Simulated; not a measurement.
# LaZn: stress in a strained cell

Aim: deform LaZn (equal xx and yy strain of -1 %) and compute stress, forces and field gradients with LAPW, PAW and all-electron datasets made for the crystal.

Computed with an electronic-structure code (DFT LDA, scalar-relativistic, unless a step's input says otherwise).

### 1 The system as given

Symmetry: Pm-3m, No. 221, cubic system. Conventional cell: a = 3.750 Å, b = 3.750 Å, c = 3.750 Å, α = 90.00°, β = 90.00°, γ = 90.00°. La (site symmetry m-3m) is surrounded by 8 Zn at 3.25 Å. Around Zn (site symmetry m-3m) lie 8 La at 3.25 Å.

Coordinates:

```
CELL_PARAMETERS angstrom
3.75000 0.00000 0.00000
0.00000 3.75000 0.00000
0.00000 0.00000 3.75000
ATOMIC_POSITIONS crystal
La 0.50000 0.50000 0.50000
Zn 0.00000 0.00000 0.00000
```

Atoms are numbered in the order of the input: La1, Zn2.

### 2 After the deformation

Space group Pm-3m before, P4/mmm after.

### 3 All-electron LAPW

input.yaml reads:

```yaml
crystal:
  lattice:
    - [3.7125, 0.0, 0.0]
    - [0.0, 3.7125, 0.0]
    - [0.0, 0.0, 3.75]
  atoms:
    - { symbol: La, position: [0.5, 0.5, 0.5] }
    - { symbol: Zn, position: [0.0, 0.0, 0.0] }
kpoints:
  mp_grid: { grid: [9, 9, 9] }
  band_path:
    path:
      - [0.0, 0.0, 0.0]
      - [0.0, 0.5, 0.0]
      - [0.5, 0.5, 0.0]
      - [0.0, 0.0, 0.0]
      - [0.0, 0.0, 0.5]
      - [0.0, 0.5, 0.5]
      - [0.5, 0.5, 0.5]
      - [0.0, 0.0, 0.5]
      - [0.0, 0.5, 0.0]
    npoints: 5
scf:
  occupations: { method: fermi_dirac, width: 0.05 }
hamiltonian:
  xc: lda
  pseudopotentials: { kind: all_electron, lapw: { basis_error: 0.001 } }
output:
  forces: true
  stress: true
  eigenvalues: true
```

The run is started by

```console
$ dft run input.yaml --threads 1 --pin off --max-ram 3072MiB --backend cpu --events-out ev --progress --plain --runs-dir out
```

Log:

```text
LAPW: plane waves up to 6.521 Å⁻¹, error target 1.0e-3 eV per atom; small_component_spin mean_spin; Zn in spheres of 1.628 Å, 20 of its electrons in bands, Dirac shells []; La in spheres of 1.598 Å, 29 of its electrons in bands, Dirac shells []
Engine: dft
Pseudopotentials: kind: all_electron
Pseudopotential: La, LAPW, valence charge 29, Koelling and Harmon's equation, gaussian nucleus
Pseudopotential: Zn, LAPW, valence charge 20, Koelling and Harmon's equation, gaussian nucleus
Functional definition: SPW92
  exchange = slater_x
  correlation = pw_c
Crystal: 2 atoms, lattice volume = 51.685 Å³
Basis set: ecut = 162.01767546176274 eV, 251 PW (Γ), exchange–correlation at level 2
Bands: 30, of which v1, the nominal top of the filled ones, is band 25 counted from 1 (24 counted from 0)
Symmetry: 16 space group operations
Space group: P4/mmm (ITA 123), of the structure as read, at distance tolerance 3.7e-5 Å
k-points: 75 of 729
Non-local potential: La, projectors of the file, none
Non-local potential: Zn, projectors of the file, none
Initial density: superposition of atomic densities (chi_scale 0.1, normalization cell, long waves kept (reshape's long-wave potential 0.00 eV rms))
Initial wavefunctions: plane waves of lowest kinetic energy (no species holds an atomic orbital)
Functional: x = slater, c = lda
iter 1 solved again at ethr=1.96e-4 eV; its pass at ethr=1.00e-1 eV (dr2=9.60e-2 eV) is discarded
SCF iter   1: F=—  HF=-279735.592395 eV  |F-HF|=—  |Δ(HF+E_count)|=         —  Δρ=9.80e-3  dr2=9.59e-2  ethr=1.96e-4  ⟨swp⟩=2.9  Hψ=14678  notcnv=0
preconditioner: auto → Kerker (q_TF=auto, 2.704 Å⁻¹)  [metal: Δε(μ)=0.023 eV  Ē_g=9.055 eV  σ=0.050 eV  W_gap=0.12  n_scr=18 (ndim 8)  ℏωp=23.7 eV  f_vac=0.000  D(μ)=2.82/eV (n_scr^D=26)]
SCF iter   2: F=—  HF=-279735.516181 eV  |F-HF|=—  |Δ(HF+E_count)|=   7.62e-2  Δρ=4.35e-3  dr2=1.91e-2  ethr=1.96e-4  ⟨swp⟩=3.0  Hψ=8232  notcnv=0
SCF iter   3: F=—  HF=-279735.293469 eV  |F-HF|=—  |Δ(HF+E_count)|=   2.23e-1  Δρ=3.01e-3  dr2=4.59e-3  ethr=3.89e-5  ⟨swp⟩=3.0  Hψ=7910  notcnv=0
SCF iter   4: F=—  HF=-279735.289311 eV  |F-HF|=—  |Δ(HF+E_count)|=   4.16e-3  Δρ=1.95e-3  dr2=2.24e-3  ethr=9.38e-6  ⟨swp⟩=2.0  Hψ=7193  notcnv=0
SCF iter   5: F=—  HF=-279735.289545 eV  |F-HF|=—  |Δ(HF+E_count)|=   2.34e-4  Δρ=8.62e-4  dr2=6.32e-4  ethr=4.57e-6  ⟨swp⟩=2.0  Hψ=7193  notcnv=0
iter 6 solved again at ethr=4.56e-8 eV; its pass at ethr=1.29e-6 eV (dr2=2.24e-5 eV) is discarded
SCF iter   6: F=—  HF=-279735.289284 eV  |F-HF|=—  |Δ(HF+E_count)|=   2.60e-4  Δρ=1.88e-4  dr2=2.23e-5  ethr=4.56e-8  ⟨swp⟩=2.0  Hψ=11796  notcnv=0
SCF iter   7: F=—  HF=-279735.289320 eV  |F-HF|=—  |Δ(HF+E_count)|=   3.58e-5  Δρ=1.08e-4  dr2=1.17e-5  ethr=4.56e-8  ⟨swp⟩=3.0  Hψ=7610  notcnv=0
SCF iter   8: F=—  HF=-279735.289275 eV  |F-HF|=—  |Δ(HF+E_count)|=   4.49e-5  Δρ=3.79e-5  dr2=1.34e-6  ethr=2.38e-8  ⟨swp⟩=2.8  Hψ=7325  notcnv=0
SCF iter   9: F=—  HF=-279735.289273 eV  |F-HF|=—  |Δ(HF+E_count)|=   2.70e-6  Δρ=1.33e-5  dr2=1.33e-7  ethr=2.73e-9  ⟨swp⟩=2.9  Hψ=7355  notcnv=0
SCF iter  10: F=-279735.289273 eV  HF=-279735.289273 eV  |F-HF|=2.04e-8  |Δ(HF+E_count)|=   1.23e-8  Δρ=3.36e-6  dr2=9.88e-9  ethr=2.71e-10  ⟨swp⟩=2.0  Hψ=7193  notcnv=0
SCF 1 converged in 10 iterations: F = -279735.289273 eV  dr2 = 9.88e-9
NSCF: frozen V_eff on 41 k-points
SCF converged after 10 iterations
Free energy (F): -279735.289273 eV
Harris-Foulkes:  -279735.289273 eV  (|F-HF|=2.04e-8)
Internal energy: -279735.265796 eV  (E = F + TS)
E sigma→0 (E₀):  -279735.277534 eV
Entropy (-TS):   -0.023477 eV (-11.739 meV/atom)
Fermi energy:    13.737221 eV
--- Per-component energies (eV) ---
  E_band       = -2942.652776
  E_kinetic    = 296256.745900
  E_xc         = -7250.313909
  E_electrostatic = -568741.697786  (all electrons and nuclei)
  E_smearing   = -0.023477  (= −TS)
  E_closure    = 0.000000  (closes the sum)
  E_atoms      = -279727.376511  (free atoms, spherical and without spin; not in F)
  Σ components = -279735.289273   (vs F -279735.289273, Δ=0.00e0)
  Basis errors (estimates in eV, not in F): energy 2.6e-4 per atom: plane waves 2.4e-4 (1.3e-4 summed), levels above the bands 6.4e-18, relativity 4.1e-9, radial functions 2.0e-5, core shells 9.3e-12; eigenvalues (radial functions only) 1.6e-6; not estimated: angular momenta, meshes, grids; target (lapw.basis_error) 1.0e-3; muffin-tin radii Zn 1.628 Å, La 1.598 Å
--- Forces (eV/Å), atoms counted from 1 ---
  atom   1  La     0.00000000     0.00000000     0.00000000
  atom   2  Zn     0.00000000    -0.00000000     0.00000000
  max |Σ_I F_I| component: 4.68e-31 eV/Å
--- Stress (GPa, compression-positive) ---
       -3.082750       0.000000       0.000000
        0.000000      -3.082750       0.000000
        0.000000       0.000000      -3.349726
  P = ⅓ Tr σ = -3.1717 GPa (-31.717 kbar)
--- Band table (eV; the first three rows and the last of 75) ---
  k-point 0: bands = ["-244.9655", "-178.8306", "-178.8304", "-178.8304", "-111.4214", "-83.1940", "-83.1939", "-83.1911", "-83.1911", "-83.1907", "-66.0412", "-66.0409", "-66.0409", "-19.0512", "-2.3593", "-2.3259", "-2.3259", "6.6113", "6.6119", "6.7526", "6.7526", "6.7573", "7.6041", "13.3186", "13.3246", "15.3849", "15.4165", "15.4165", "15.5352", "15.5492"]
  k-point 1: bands = ["-244.9655", "-178.8306", "-178.8304", "-178.8304", "-111.4214", "-83.1940", "-83.1939", "-83.1911", "-83.1911", "-83.1907", "-66.0412", "-66.0409", "-66.0409", "-19.0432", "-2.4693", "-2.3172", "-2.3172", "6.6169", "6.6346", "6.7533", "6.7533", "6.7586", "7.8071", "13.3629", "13.4158", "15.2728", "15.4023", "15.4023", "15.5128", "15.5568"]
  k-point 2: bands = ["-244.9655", "-178.8306", "-178.8304", "-178.8304", "-111.4214", "-83.1940", "-83.1939", "-83.1911", "-83.1911", "-83.1907", "-66.0412", "-66.0409", "-66.0409", "-19.0229", "-2.7341", "-2.2951", "-2.2951", "6.6310", "6.6902", "6.7555", "6.7555", "6.7619", "8.3608", "13.3289", "13.4846", "15.1255", "15.3351", "15.3351", "15.4477", "15.5780"]
  k-point 74: bands = ["-244.9655", "-178.8306", "-178.8304", "-178.8304", "-111.4214", "-83.1939", "-83.1938", "-83.1911", "-83.1911", "-83.1907", "-66.0412", "-66.0410", "-66.0410", "-18.8438", "-2.9408", "-2.9383", "-2.9020", "6.7407", "6.7550", "6.7555", "6.8658", "6.8700", "10.9804", "11.7053", "11.7222", "12.8622", "15.5595", "15.5626", "15.5708", "15.8274"]
```

It took 11 s on 1 thread of Intel Xeon 6975P-C (Granite Rapids), shared host; peak memory 0.41 GiB.

This run gives: pressure -3.17 GPa; no gap.

### 4 PAW on the default files

input.yaml reads:

```yaml
crystal:
  lattice:
    - [3.7125, 0.0, 0.0]
    - [0.0, 3.7125, 0.0]
    - [0.0, 0.0, 3.75]
  atoms:
    - { symbol: La, position: [0.5, 0.5, 0.5] }
    - { symbol: Zn, position: [0.0, 0.0, 0.0] }
kpoints:
  mp_grid: { grid: [9, 9, 9] }
scf:
  occupations: { method: fermi_dirac, width: 0.05 }
hamiltonian:
  xc: lda
  pseudopotentials: { kind: paw }
output:
  forces: true
  stress: true
  eigenvalues: true
  efg: { contact_densities: true }
```

The run is started by

```console
$ dft run input.yaml --threads 1 --pin off --max-ram 3072MiB --backend cpu --events-out ev --progress --plain --runs-dir out
```

Log:

```text
La: output.efg is read without spin–orbit coupling, which moves field gradients at and beside such atoms by some per cent and up to a factor of two; PAW files take it under magnetization.noncollinear and magnetization.spin_orbit
Engine: dft
Pseudopotentials: kind: paw
Pseudopotential: La, paw, valence charge 11, recommended cutoff 420 eV (normal)
Pseudopotential: Zn, paw, valence charge 12, recommended cutoff 420 eV (normal)
Functional definition: SPW92
  exchange = slater_x
  correlation = pw_c
Crystal: 2 atoms, lattice volume = 51.685 Å³
Basis set: ecut = 420 eV, 1021 PW (Γ)
Bands: 16, of which v1, the nominal top of the filled ones, is band 12 counted from 1 (11 counted from 0)
Symmetry: 16 space group operations
Space group: P4/mmm (ITA 123), of the structure as read, at distance tolerance 3.7e-5 Å
k-points: 75 of 729
Non-local potential: La, projectors of the file, l = 0: 3, l = 1: 2, l = 2: 2, l = 3: 3
Non-local potential: Zn, projectors of the file, l = 0: 2, l = 1: 2, l = 2: 3, l = 3: 1
PAW form: soft (Blöchl's): semilocal exchange-correlation on the pseudo side does not see the compensation charge
PAW frozen core: La, regenerated for the run's functional, and the local potential with it (the file was generated under x = pbe(κ = 0.804, μ = 0.2195149727645171), c = pbe(β = 0.06672455060314922))
PAW frozen core: Zn, regenerated for the run's functional, and the local potential with it (the file was generated under x = pbe(κ = 0.804, μ = 0.2195149727645171), c = pbe(β = 0.06672455060314922))
PAW one-centre angular grid: La, 590 points (default); XC on 64 Gauss nodes
PAW one-centre angular grid: Zn, 590 points (default); XC on 64 Gauss nodes
Initial density: superposition of atomic densities (neutral atoms: chi_scale 0, normalization atom), corrected by the library's trained network
Initial wavefunctions: pseudopotential atomic-orbital guess
Functional: x = slater, c = lda
SCF iter   1: F=—  HF=-9322.899611 eV  |F-HF|=—  |Δ(HF+E_count)|=         —  Δρ=5.29e-3  dr2=7.95e-3  ethr=1.77e-3  ⟨swp⟩=4.9  Hψ=5301  notcnv=0
preconditioner: auto → Kerker (q_TF=auto, 2.384 Å⁻¹)  [metal: Δε(μ)=0.007 eV  Ē_g=9.808 eV  σ=0.050 eV  W_gap=0.04  n_scr=14 (ndim 8)  ℏωp=23.7 eV  f_vac=0.000  D(μ)=3.08/eV (n_scr^D=26)]
SCF iter   2: F=—  HF=-9322.896495 eV  |F-HF|=—  |Δ(HF+E_count)|=   3.12e-3  Δρ=2.40e-3  dr2=2.09e-3  ethr=3.46e-5  ⟨swp⟩=2.1  Hψ=3010  notcnv=0
SCF iter   3: F=—  HF=-9322.896037 eV  |F-HF|=—  |Δ(HF+E_count)|=   4.58e-4  Δρ=1.22e-3  dr2=3.17e-4  ethr=9.11e-6  ⟨swp⟩=2.1  Hψ=2104  notcnv=0
SCF iter   4: F=—  HF=-9322.895903 eV  |F-HF|=—  |Δ(HF+E_count)|=   1.34e-4  Δρ=3.32e-4  dr2=7.14e-5  ethr=1.38e-6  ⟨swp⟩=2.0  Hψ=1600  notcnv=0
SCF iter   5: F=—  HF=-9322.895893 eV  |F-HF|=—  |Δ(HF+E_count)|=   1.03e-5  Δρ=1.10e-4  dr2=5.46e-6  ethr=3.10e-7  ⟨swp⟩=2.0  Hψ=1766  notcnv=0
SCF iter   6: F=—  HF=-9322.895893 eV  |F-HF|=—  |Δ(HF+E_count)|=   1.89e-7  Δρ=2.58e-5  dr2=3.02e-7  ethr=2.37e-8  ⟨swp⟩=2.7  Hψ=1877  notcnv=0
SCF iter   7: F=-9322.895893 eV  HF=-9322.895893 eV  |F-HF|=6.85e-9  |Δ(HF+E_count)|=   4.61e-9  Δρ=4.01e-6  dr2=1.25e-8  ethr=4.35e-10  ⟨swp⟩=4.9  Hψ=5127  notcnv=0
SCF 1 converged in 7 iterations: F = -9322.895893 eV  dr2 = 1.25e-8
SCF converged after 7 iterations
Free energy (F): -9322.895893 eV
Harris-Foulkes:  -9322.895893 eV  (|F-HF|=6.85e-9)
Internal energy: -9322.872377 eV  (E = F + TS)
E sigma→0 (E₀):  -9322.884135 eV
Entropy (-TS):   -0.023516 eV (-11.758 meV/atom)
Fermi energy:    10.733409 eV
--- Per-component energies (eV) ---
  E_band       = 2.059570
  E_kinetic    = 323.924936
  E_local      = -2080.784146  (includes V_loc(G=0)·N_el)
  E_nonlocal   = 711.246464
  E_hartree    = 853.370255
  E_xc         = -274.247084
  E_vxc        = -201.246798  (∫ρ·V_xc dr)
  E_paw        = -6995.771576  (= ΣΔE_a)
  E_vpaw       = -457.822045  (= ΣTr[D̂ρ^β])
  E_aug_tail   = -0.000384  (compensation charges beyond the density's cutoff)
  E_ewald      = -1862.490701
  E_core_change = 1.879858  (= ΣΔE_core)
  E_smearing   = -0.023516  (= −TS)
  E_closure    = -0.000000  (closes the sum)
  Σ components = -9322.895893   (vs F -9322.895893, Δ=0.00e0)
--- Forces (eV/Å), atoms counted from 1 ---
  atom   1  La     0.00000000     0.00000000     0.00000000
  atom   2  Zn     0.00000000     0.00000000     0.00000000
  max |Σ_I F_I| component: 1.18e-29 eV/Å
--- Stress (GPa, compression-positive) ---
       -3.099668       0.000000       0.000000
        0.000000      -3.099668       0.000000
        0.000000       0.000000      -3.366346
  P = ⅓ Tr σ = -3.1886 GPa (-31.886 kbar)
--- PAW observables at the nuclei: V_zz in 10²¹ V/m², potentials from the cell's mean, atoms counted from 1 ---
  atom   1  La V_zz =    -0.552233   η = 0.0000   by run symmetry: allowed
            electrostatic potential = -9876.439431 V   contact ρ = 2238465.555511 e/Å³
  atom   2  Zn V_zz =    -0.022511   η = 0.0000   by run symmetry: allowed
            electrostatic potential = -3947.037422 V   contact ρ = 165772.404675 e/Å³
--- Band table (eV; the first three rows and the last of 75) ---
  k-point 0: bands = ["-22.0593", "-5.3641", "-5.3307", "-5.3307", "3.5962", "3.5968", "3.7367", "3.7367", "3.7415", "4.6031", "10.3160", "10.3219", "12.3622", "12.3934", "12.3934", "12.5091"]
  k-point 1: bands = ["-22.0513", "-5.4740", "-5.3220", "-5.3220", "3.6018", "3.6194", "3.7375", "3.7375", "3.7428", "4.8061", "10.3602", "10.4131", "12.2515", "12.3802", "12.3802", "12.4870"]
  k-point 2: bands = ["-22.0310", "-5.7386", "-5.2999", "-5.2999", "3.6159", "3.6749", "3.7396", "3.7396", "3.7461", "5.3597", "10.3263", "10.4820", "12.1056", "12.3176", "12.3176", "12.4225"]
  k-point 74: bands = ["-21.8521", "-5.9450", "-5.9425", "-5.9063", "3.7249", "3.7392", "3.7397", "3.8497", "3.8540", "7.9790", "8.7025", "8.7195", "9.8597", "12.5334", "12.5366", "12.5447"]
```

It took 3.3 s on 1 thread of Intel Xeon 6975P-C (Granite Rapids), shared host; peak memory 0.46 GiB.

Read from it: pressure -3.19 GPa; no gap; Vzz La1 -0.55 (η = 0.00), Zn2 -0.02 (η = 0.00) (10²¹ V/m²).

(Part 1 of 2 ends here.)
